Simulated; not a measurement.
# CH₅AlSSi: one molecule under many settings

How do the results and run time of CH₅AlSSi respond when the settings are drawn wide?

Method: the settings change from run to run; program: unnamed code, Gaussian basis.

## (1) The geometry

The geometry comes from an earlier relaxation with PBE0-D4 in a triple-zeta def2 set; it is a stationary point, not always the lowest conformer.

9 atoms, charge 0, spin multiplicity 1.

Atoms are counted from 1 here; the program's logs count them from 0.

Bond lengths: Si1–Al2 2.445 Å, Si1–H5 1.492 Å, Si1–H6 1.493 Å, Si1–H7 1.492 Å, Al2–C3 1.960 Å, Al2–S4 2.407 Å, Al2–H8 1.585 Å, C3–S4 1.634 Å, C3–H9 1.089 Å. Angles: Al2–Si1–H5 112.2°, Al2–Si1–H6 112.1°, Al2–Si1–H7 111.1°, H5–Si1–H6 106.8°, H5–Si1–H7 107.3°, H6–Si1–H7 107.1°, Si1–Al2–C3 116.5°, Si1–Al2–S4 111.8°, Si1–Al2–H8 126.7°, C3–Al2–S4 42.4°, C3–Al2–H8 116.0°, S4–Al2–H8 112.6°, Al2–C3–S4 83.6°, Al2–C3–H9 156.0°, S4–C3–H9 120.4°, Al2–S4–C3 54.0°.

## (2) B3LYP5/def2-mTZVPP

Set apart from the defaults: charge +1, multiplicity 2.

Contents of in.yaml:

```yaml
crystal:
  periodic: [false, false, false]
  atoms:
    - {symbol: Si, position_ang: [-0.657945, 1.069408, -1.145185]}
    - {symbol: Al, position_ang: [0.253189, -0.951021, -0.113414]}
    - {symbol: C, position_ang: [0.472182, -0.914272, 1.833590]}
    - {symbol: S, position_ang: [1.993283, -0.441360, 1.469275]}
    - {symbol: H, position_ang: [0.027918, 1.406423, -2.426280]}
    - {symbol: H, position_ang: [-2.111158, 0.932916, -1.457656]}
    - {symbol: H, position_ang: [-0.511785, 2.246742, -0.240448]}
    - {symbol: H, position_ang: [0.456975, -2.360461, -0.808396]}
    - {symbol: H, position_ang: [0.165842, -1.034676, 2.871512]}
basis:
  gaussian: {orbitals: def2-mTZVPP}
total_charge: 1
magnetization: {spin_polarized: true, initial_magnetization: 1}
hamiltonian: {xc: {name: B3LYP5}}
```

On the command line:

```sh
$ dft run in.yaml --threads 2 --pin off --events-out ev --progress --plain --max-ram 4352MiB
```

Output:

```text
Functional definition: B3LYP5
  name "B3LYP5"
  cite "Stephens, Devlin, Chabalowski & Frisch, J. Phys. Chem. 98, 11623 (1994) doi:10.1021/j100096a001"
  cite "Becke, Phys. Rev. A 38, 3098 (1988) doi:10.1103/PhysRevA.38.3098"
  cite "Lee, Yang & Parr, Phys. Rev. B 37, 785 (1988) doi:10.1103/PhysRevB.37.785"
  cite "Vosko, Wilk & Nusair, Can. J. Phys. 58, 1200 (1980) doi:10.1139/p80-159"
  parameter a0 = 0.2
  parameter ax = 0.72
  parameter ac = 0.81
  exchange = (1 - a0 - ax)*slater_x + ax*b88_x + a0*exact_x
  correlation = (1 - ac)*vwn5_c + ac*lyp_c
1106 factors; integrals over basis functions are off by at most 1.5e-3 eV
mean field evaluation 1: about -26404.9107 eV, gradient 4.5e1 eV
mean field evaluation 2: about -26376.4818 eV, gradient 7.0e1 eV
mean field evaluation 4: about -26414.5692 eV, gradient 7.5e0 eV
mean field evaluation 8: about -26415.0442 eV, gradient 9.5e-1 eV
mean field evaluation 16: about -26415.1079 eV, gradient 5.9e-3 eV
mean field evaluation 32: about -26415.1432 eV, gradient 8.2e-2 eV
mean field -26415.14330338 eV, -970.7386115719 hartree, gradient 4.9e-6 eV, S^2 0.759677; 6 other end points of the search recorded, 0 dependent functions left out
reference -26415.14359018 eV, -970.7386221119 hartree; 27, 26 occupied and 93, 94 virtual orbitals, 1106 factors
Total energy: -26415.14359018 eV, -970.7386221119 hartree
```

Wall time 10 s (2 threads of AMD EPYC 7B13, shared host); peak memory 0.36 GiB.

⟨S²⟩ 0.760.

## (3) RPA/def2-TZVP

Options: correlated electrons set to all, the search for lower states set to off.

Changes to in.yaml since step 2:

```diff
@@ -13,5 +13,5 @@
 basis:
-  gaussian: {orbitals: def2-mTZVPP}
-total_charge: 1
-magnetization: {spin_polarized: true, initial_magnetization: 1}
-hamiltonian: {xc: {name: B3LYP5}}
+  gaussian: {orbitals: def2-TZVP}
+hamiltonian: {xc: {name: PBE0}}
+correlation: {method: rpa, electrons: all}
+scf: {lower_state_search: off}
```

The command is unchanged.

Output:

```text
Functional definition: PBE0
  name "PBE0"
  cite "Adamo & Barone, J. Chem. Phys. 110, 6158 (1999) doi:10.1063/1.478522"
  cite "Perdew, Burke & Ernzerhof, Phys. Rev. Lett. 77, 3865 (1996) doi:10.1103/PhysRevLett.77.3865"
  parent pbe
  parameter a = 0.25
  parameter kappa = 0.804
  parameter beta = 0.06672455060314922
  exchange = (1 - a)*pbe_x(kappa = kappa, mu = beta*pi^2/3) + a*exact_x
  correlation = pbe_c(beta = beta)
these checks for a lower state are left out or cut short: stability, starts, cluster_reference, orbital_swaps, neighbouring_geometries, increment
1115 factors; integrals over basis functions are off by at most 1.2e-3 eV
mean field evaluation 1: about -26411.5944 eV, gradient 4.5e1 eV
mean field evaluation 2: about -26411.7940 eV, gradient 4.5e1 eV
mean field evaluation 4: about -26416.6433 eV, gradient 9.2e0 eV
mean field evaluation 8: about -26416.8857 eV, gradient 7.7e-1 eV
mean field evaluation 16: about -26416.8875 eV, gradient 1.9e-4 eV
mean field -26416.88754209 eV, -970.8027111621 hartree, gradient 4.5e-6 eV, S^2 0.000000; 0 other end points of the search recorded, 0 dependent functions left out
reference -26371.53826809 eV, -969.1361560816 hartree; 27, 27 occupied and 145, 145 virtual orbitals, 1115 factors
Total energy: -26407.10677186 eV, -970.4432744859 hartree
Checks for a lower state left out: stability, starts, cluster_reference, orbital_swaps, neighbouring_geometries, increment
```

It took 3.9 s on 2 threads of AMD EPYC 7B13, shared host; peak memory 0.36 GiB.

## (4) wB97/def2-TZVPP

Set apart from the defaults: charge +1, multiplicity 2, coordinates scaled by 1.25.

Contents of in.yaml:

```yaml
crystal:
  periodic: [false, false, false]
  atoms:
    - {symbol: Si, position_ang: [-0.822432, 1.336761, -1.431481]}
    - {symbol: Al, position_ang: [0.316486, -1.188776, -0.141768]}
    - {symbol: C, position_ang: [0.590227, -1.142840, 2.291988]}
    - {symbol: S, position_ang: [2.491603, -0.551701, 1.836594]}
    - {symbol: H, position_ang: [0.034897, 1.758028, -3.032850]}
    - {symbol: H, position_ang: [-2.638947, 1.166145, -1.822070]}
    - {symbol: H, position_ang: [-0.639731, 2.808427, -0.300560]}
    - {symbol: H, position_ang: [0.571218, -2.950576, -1.010495]}
    - {symbol: H, position_ang: [0.207303, -1.293345, 3.589390]}
basis:
  gaussian: {orbitals: def2-TZVPP}
total_charge: 1
magnetization: {spin_polarized: true, initial_magnetization: 1}
hamiltonian: {xc: {name: wB97}}
output: {forces: true}
```

Same command.

Output:

```text
Functional definition: wB97
  name "wB97"
  cite "Chai & Head-Gordon, J. Chem. Phys. 128, 084106 (2008) doi:10.1063/1.2834918"
  cite "Becke, J. Chem. Phys. 107, 8554 (1997) doi:10.1063/1.475007"
  parameter omega = 0.4/bohr
  parameter cx1 = 1.13116
  parameter cx2 = -2.74915
  parameter cx3 = 12.0900
  parameter cx4 = -5.71642
  parameter css1 = -2.55352
  parameter css2 = 11.8926
  parameter css3 = -26.9452
  parameter css4 = 17.0927
  parameter cos1 = 3.99051
  parameter cos2 = -17.0066
  parameter cos3 = 1.07292
  parameter cos4 = 8.88211
  # The coefficients of nought are those of the uniform gas.
  exchange = spin_sum(e_x_unif_sr(omega)*poly(b97_u_x, 1, cx1, cx2, cx3, cx4)) + exact_x_lr(omega)
  correlation = spin_sum(e_c_pw_same_spin*poly(b97_u_same, 1, css1, css2, css3, css4))
      + integral(e_c_pw_opposite_spin*poly(b97_u_opposite, 1, cos1, cos2, cos3, cos4))
1316 factors; their error is unknown
442 factors; integrals over basis functions are off by at most 3.9e-5 eV
mean field evaluation 1: about -26405.7979 eV, gradient 2.2e1 eV
mean field evaluation 2: about -26403.6969 eV, gradient 3.0e1 eV
mean field evaluation 4: about -26410.1569 eV, gradient 3.5e0 eV
mean field evaluation 8: about -26410.3157 eV, gradient 4.2e-1 eV
mean field evaluation 16: about -26410.3861 eV, gradient 7.9e-2 eV
mean field evaluation 32: about -26410.3568 eV, gradient 1.1e-2 eV
mean field evaluation 64: about -26409.6883 eV, gradient 6.8e0 eV
mean field -26410.71903916 eV, -970.5760228608 hartree, gradient 5.5e-6 eV, S^2 0.781883; 6 other end points of the search recorded, 0 dependent functions left out
the calculation of the forces begins
reference -26410.71902475 eV, -970.5760223311 hartree; 27, 26 occupied and 200, 201 virtual orbitals, 1316 factors
Total energy: -26410.71902475 eV, -970.5760223311 hartree
Atom 0 at    -0.822432     1.336761    -1.431481 Å, force    -0.802958     2.139562    -0.837708 eV/Å
Atom 1 at     0.316486    -1.188776    -0.141768 Å, force    -0.848272    -0.802375    -1.357168 eV/Å
Atom 2 at     0.590227    -1.142840     2.291988 Å, force     4.109178     1.110640     0.940427 eV/Å
Atom 3 at     2.491603    -0.551701     1.836594 Å, force    -5.533784    -1.685682     1.945864 eV/Å
Atom 4 at     0.034897     1.758028    -3.032850 Å, force    -1.424516    -1.013623     3.021233 eV/Å
Atom 5 at    -2.638947     1.166145    -1.822070 Å, force     3.377767     0.036723     0.845214 eV/Å
Atom 6 at    -0.639731     2.808427    -0.300560 Å, force    -0.246446    -2.851114    -1.950625 eV/Å
Atom 7 at     0.571218    -2.950576    -1.010495 Å, force    -0.246131     2.480107     1.553761 eV/Å
Atom 8 at     0.207303    -1.293345     3.589390 Å, force     1.615162     0.585761    -4.161000 eV/Å
Dipole moment:     0.027285    -0.427346     0.768035 e Å
```

Wall time 52 s (2 threads of AMD EPYC 7B13, shared host); peak memory 0.9 GiB.

Largest force 6.103 eV/Å, ⟨S²⟩ 0.782.

## (5) rPW86-PBE/x2c-TZVPPall

Options: multiplicity 3, relativity set to scalar, high accuracy, the search for lower states set to full.

Contents of in.yaml:

```yaml
crystal:
  periodic: [false, false, false]
  atoms:
    - {symbol: Si, position_ang: [-0.657945, 1.069408, -1.145185]}
    - {symbol: Al, position_ang: [0.253189, -0.951021, -0.113414]}
    - {symbol: C, position_ang: [0.472182, -0.914272, 1.833590]}
    - {symbol: S, position_ang: [1.993283, -0.441360, 1.469275]}
    - {symbol: H, position_ang: [0.027918, 1.406423, -2.426280]}
    - {symbol: H, position_ang: [-2.111158, 0.932916, -1.457656]}
    - {symbol: H, position_ang: [-0.511785, 2.246742, -0.240448]}
    - {symbol: H, position_ang: [0.456975, -2.360461, -0.808396]}
    - {symbol: H, position_ang: [0.165842, -1.034676, 2.871512]}
basis:
  gaussian: {orbitals: x2c-TZVPPall}
magnetization: {spin_polarized: true, initial_magnetization: 2}
hamiltonian: {xc: {name: rPW86-PBE}, pseudopotentials: {relativity: scalar}}
accuracy: high
scf: {lower_state_search: full}
```

Launched as before.

Output:

```text
Functional definition: rPW86-PBE
  name "rPW86-PBE"
  cite "Murray, Lee & Langreth, J. Chem. Theory Comput. 5, 2754 (2009) doi:10.1021/ct900365q"
  cite "Perdew, Burke & Ernzerhof, Phys. Rev. Lett. 77, 3865 (1996) doi:10.1103/PhysRevLett.77.3865"
  parent pbe
  exchange = rpw86_x
  correlation = pbe_c
3864 factors; integrals over basis functions are off by at most 3.2e-8 eV
mean field evaluation 1: about -26499.7458 eV, gradient 5.4e1 eV
mean field evaluation 2: about -26499.7362 eV, gradient 5.4e1 eV
mean field evaluation 4: about -26508.3893 eV, gradient 2.4e1 eV
mean field evaluation 8: about -26513.9952 eV, gradient 1.4e0 eV
mean field evaluation 16: about -26514.0116 eV, gradient 3.9e-3 eV
mean field evaluation 32: about -26514.0116 eV, gradient 7.0e-8 eV
mean field evaluation 64: about -26497.1918 eV, gradient 4.1e1 eV
mean field evaluation 96: about -26514.0115 eV, gradient 1.5e-1 eV
mean field evaluation 128: about -26161.1948 eV, gradient 1.9e2 eV
mean field evaluation 160: about -26514.0116 eV, gradient 2.3e-5 eV
mean field evaluation 192: about -26514.0116 eV, gradient 2.6e-5 eV
mean field evaluation 224: about -26514.0116 eV, gradient 6.8e-6 eV
mean field evaluation 256: about -26514.0116 eV, gradient 4.0e-6 eV
mean field evaluation 288: about -26514.0116 eV, gradient 1.4e-6 eV
mean field -26514.01160401 eV, -974.3719546049 hartree, gradient 7.0e-8 eV, S^2 2.006715; 13 other end points of the search recorded, 0 dependent functions left out
reference -26514.01161934 eV, -974.3719551683 hartree; 28, 26 occupied and 199, 201 virtual orbitals, 3864 factors
Total energy: -26514.01161934 eV, -974.3719551683 hartree
Relativity: scalar
```

Run time: 2.5 min. Hardware: 2 threads of AMD EPYC 7B13, shared host; peak memory 1.7 GiB.

⟨S²⟩ 2.007.

## (6) CAM-B3LYP/6-31++G**

Options: density fitting with cc-pVTZ-jkfit, finite nuclei.

Changes to in.yaml since step 5:

```diff
@@ -13,6 +13,4 @@
 basis:
-  gaussian: {orbitals: x2c-TZVPPall}
-magnetization: {spin_polarized: true, initial_magnetization: 2}
-hamiltonian: {xc: {name: rPW86-PBE}, pseudopotentials: {relativity: scalar}}
-accuracy: high
-scf: {lower_state_search: full}
+  gaussian: {orbitals: "6-31++G**", fitting: {mean_field: cc-pVTZ-jkfit}, nuclear_model: gaussian}
+hamiltonian: {xc: {name: CAM-B3LYP}}
+output: {forces: true}
```

Same command.

Output:

```text
Functional definition: CAM-B3LYP
  name "CAM-B3LYP"
  cite "Yanai, Tew & Handy, Chem. Phys. Lett. 393, 51 (2004) doi:10.1016/j.cplett.2004.06.011"
  cite "Iikura, Tsuneda, Yanai & Hirao, J. Chem. Phys. 115, 3540 (2001) doi:10.1063/1.1383587"
  cite "Becke, Phys. Rev. A 38, 3098 (1988) doi:10.1103/PhysRevA.38.3098"
  cite "Lee, Yang & Parr, Phys. Rev. B 37, 785 (1988) doi:10.1103/PhysRevB.37.785"
  cite "Vosko, Wilk & Nusair, Can. J. Phys. 58, 1200 (1980) doi:10.1139/p80-159"
  parameter alpha = 0.19
  parameter beta = 0.46
  parameter omega = 0.33/bohr
  parameter ac = 0.81
  # Exact exchange under (alpha + beta erf(omega r))/r, Becke's under what is left of 1/r.
  exchange = (1 - alpha - beta)*b88_x + beta*b88_x_sr(omega) + alpha*exact_x + beta*exact_x_lr(omega)
  correlation = (1 - ac)*vwn5_c + ac*lyp_c
592 factors; integrals over basis functions are off by at most 1.9e-1 eV
592 factors; integrals over basis functions are off by at most 1.9e-3 eV
mean field evaluation 1: about -26422.2480 eV, gradient 3.7e1 eV
mean field evaluation 2: about -26420.1436 eV, gradient 4.5e1 eV
mean field evaluation 4: about -26425.7490 eV, gradient 1.6e0 eV
mean field evaluation 8: about -26425.7578 eV, gradient 1.1e-1 eV
mean field evaluation 16: about -26425.7578 eV, gradient 2.6e-5 eV
mean field -26425.75784002 eV, -971.1286885988 hartree, gradient 2.6e-5 eV, S^2 0.000000; 0 other end points of the search recorded, 0 dependent functions left out
the calculation of the forces begins
reference -26425.75801918 eV, -971.1286951827 hartree; 27, 27 occupied and 91, 91 virtual orbitals, 592 factors
Total energy: -26425.75801918 eV, -971.1286951827 hartree
Atom 0 at    -0.657945     1.069408    -1.145185 Å, force    -0.009917     0.010866    -0.038776 eV/Å
Atom 1 at     0.253189    -0.951021    -0.113414 Å, force    -0.167315    -0.050608    -0.180475 eV/Å
Atom 2 at     0.472182    -0.914272     1.833590 Å, force    -0.226826    -0.079206     0.108509 eV/Å
Atom 3 at     1.993283    -0.441360     1.469275 Å, force     0.410219     0.102110     0.049674 eV/Å
Atom 4 at     0.027918     1.406423    -2.426280 Å, force    -0.035968    -0.003700     0.053252 eV/Å
Atom 5 at    -2.111158     0.932916    -1.457656 Å, force     0.061486     0.012375     0.011571 eV/Å
Atom 6 at    -0.511785     2.246742    -0.240448 Å, force    -0.011613    -0.045288    -0.044943 eV/Å
Atom 7 at     0.456975    -2.360461    -0.808396 Å, force     0.004082     0.064853     0.027440 eV/Å
Atom 8 at     0.165842    -1.034676     2.871512 Å, force    -0.024148    -0.011402     0.013749 eV/Å
Dipole moment:    -0.004087    -0.107487     0.360784 e Å
```

Run time: 2.4 s. Hardware: 2 threads of AMD EPYC 7B13, shared host; peak memory 0.28 GiB.

Largest force 0.426 eV/Å, dipole 1.81 D.

## (7) rPW86-PBE/def2-mTZVP

Options: atoms shaken by 0.08 Å, D3(BJ) dispersion, high accuracy.

Contents of in.yaml:

```yaml
crystal:
  periodic: [false, false, false]
  atoms:
    - {symbol: Si, position_ang: [-0.790018, 1.115368, -1.319016]}
    - {symbol: Al, position_ang: [0.274471, -0.948892, -0.120326]}
    - {symbol: C, position_ang: [0.439285, -0.876094, 1.960506]}
    - {symbol: S, position_ang: [1.967522, -0.496322, 1.495720]}
    - {symbol: H, position_ang: [-0.020134, 1.352321, -2.473262]}
    - {symbol: H, position_ang: [-2.213569, 0.855642, -1.422804]}
    - {symbol: H, position_ang: [-0.442362, 2.160072, -0.296341]}
    - {symbol: H, position_ang: [0.397548, -2.458718, -0.738011]}
    - {symbol: H, position_ang: [0.323357, -1.168496, 2.772272]}
basis:
  gaussian: {orbitals: def2-mTZVP}
hamiltonian: {xc: {name: rPW86-PBE}, dispersion: d3bj}
accuracy: high
```

Launched as before.

Output:

```text
Functional definition: rPW86-PBE
  name "rPW86-PBE"
  cite "Murray, Lee & Langreth, J. Chem. Theory Comput. 5, 2754 (2009) doi:10.1021/ct900365q"
  cite "Perdew, Burke & Ernzerhof, Phys. Rev. Lett. 77, 3865 (1996) doi:10.1103/PhysRevLett.77.3865"
  parent pbe
  exchange = rpw86_x
  correlation = pbe_c
2053 factors; integrals over basis functions are off by at most 1.3e-8 eV
mean field evaluation 1: about -26437.9203 eV, gradient 8.0e1 eV
mean field evaluation 2: about -26378.1318 eV, gradient 1.3e2 eV
mean field evaluation 4: about -26453.3594 eV, gradient 1.2e1 eV
mean field evaluation 8: about -26453.9087 eV, gradient 5.2e-1 eV
mean field evaluation 16: about -26453.9006 eV, gradient 3.5e-4 eV
mean field -26453.90058160 eV, -972.1629152760 hartree, gradient 5.9e-8 eV, S^2 0.000000; 0 other end points of the search recorded, 0 dependent functions left out
reference -26453.90059683 eV, -972.1629158356 hartree; 27, 27 occupied and 73, 73 virtual orbitals, 2053 factors
Total energy: -26454.11386955 eV, -972.1707534635 hartree
```

It took 9 s on 2 threads of AMD EPYC 7B13, shared host; peak memory 0.43 GiB.

## (8) r2SCANh/aug-cc-pVDZ

This run has charge +1, multiplicity 2.

Contents of in.yaml:

```yaml
crystal:
  periodic: [false, false, false]
  atoms:
    - {symbol: Si, position_ang: [-0.657945, 1.069408, -1.145185]}
    - {symbol: Al, position_ang: [0.253189, -0.951021, -0.113414]}
    - {symbol: C, position_ang: [0.472182, -0.914272, 1.833590]}
    - {symbol: S, position_ang: [1.993283, -0.441360, 1.469275]}
    - {symbol: H, position_ang: [0.027918, 1.406423, -2.426280]}
    - {symbol: H, position_ang: [-2.111158, 0.932916, -1.457656]}
    - {symbol: H, position_ang: [-0.511785, 2.246742, -0.240448]}
    - {symbol: H, position_ang: [0.456975, -2.360461, -0.808396]}
    - {symbol: H, position_ang: [0.165842, -1.034676, 2.871512]}
basis:
  gaussian: {orbitals: aug-cc-pVDZ}
total_charge: 1
magnetization: {spin_polarized: true, initial_magnetization: 1}
hamiltonian: {xc: {name: r2SCANh}}
output: {forces: true}
```

The command is unchanged.

Output:

```text
Functional definition: r2SCANh
  name "r2SCANh"
  cite "Bursch, Neugebauer, Ehlert & Grimme, J. Chem. Phys. 156, 134105 (2022) doi:10.1063/5.0086040"
  cite "Furness, Kaplan, Ning, Perdew & Sun, J. Phys. Chem. Lett. 11, 8208 (2020) doi:10.1021/acs.jpclett.0c02405"
  cite "Furness, Kaplan, Ning, Perdew & Sun, J. Phys. Chem. Lett. 11, 9248 (2020) doi:10.1021/acs.jpclett.0c03077"
  parent r2scan
  parameter a = 0.1
  parameter k0 = 0.174
  parameter k1 = 0.065
  parameter a1 = 4.9479
  exchange = (1 - a)*r2scan_x(k0 = k0, k1 = k1, a1 = a1) + a*exact_x
  correlation = r2scan_c
1488 factors; integrals over basis functions are off by at most 1.1e-3 eV
mean field evaluation 1: about -26403.1510 eV, gradient 4.8e1 eV
mean field evaluation 2: about -26368.7494 eV, gradient 7.5e1 eV
mean field evaluation 4: about -26414.0960 eV, gradient 1.0e1 eV
mean field evaluation 8: about -26415.1492 eV, gradient 7.7e-1 eV
mean field evaluation 16: about -26415.1582 eV, gradient 5.7e-3 eV
mean field evaluation 32: about -26415.1582 eV, gradient 1.5e-5 eV
mean field -26415.18953782 eV, -970.7403106564 hartree, gradient 1.2e-5 eV, S^2 0.765603; 8 other end points of the search recorded, 0 dependent functions left out
the calculation of the forces begins
reference -26415.18956558 eV, -970.7403116767 hartree; 27, 26 occupied and 122, 123 virtual orbitals, 1488 factors
Total energy: -26415.18956558 eV, -970.7403116767 hartree
Atom 0 at    -0.657945     1.069408    -1.145185 Å, force    -1.212880     1.587870    -0.676765 eV/Å
Atom 1 at     0.253189    -0.951021    -0.113414 Å, force    -0.094852    -1.026200    -0.441268 eV/Å
Atom 2 at     0.472182    -0.914272     1.833590 Å, force     0.893784     0.847737     0.495871 eV/Å
Atom 3 at     1.993283    -0.441360     1.469275 Å, force     0.163556    -0.439735     0.235360 eV/Å
Atom 4 at     0.027918     1.406423    -2.426280 Å, force     0.416461    -0.467358    -0.015906 eV/Å
Atom 5 at    -2.111158     0.932916    -1.457656 Å, force    -0.002518    -0.376847     0.151124 eV/Å
Atom 6 at    -0.511785     2.246742    -0.240448 Å, force     0.235501    -0.239218     0.379738 eV/Å
Atom 7 at     0.456975    -2.360461    -0.808396 Å, force     0.178719     0.168909    -0.308549 eV/Å
Atom 8 at     0.165842    -1.034676     2.871512 Å, force    -0.577771    -0.055158     0.180397 eV/Å
Dipole moment:    -0.092841    -0.097130     0.216702 e Å
```

Run time: 35 s. Hardware: 2 threads of AMD EPYC 7B13, shared host; peak memory 0.64 GiB.

Largest force 2.110 eV/Å, ⟨S²⟩ 0.766.

[end of part 1 of 2]
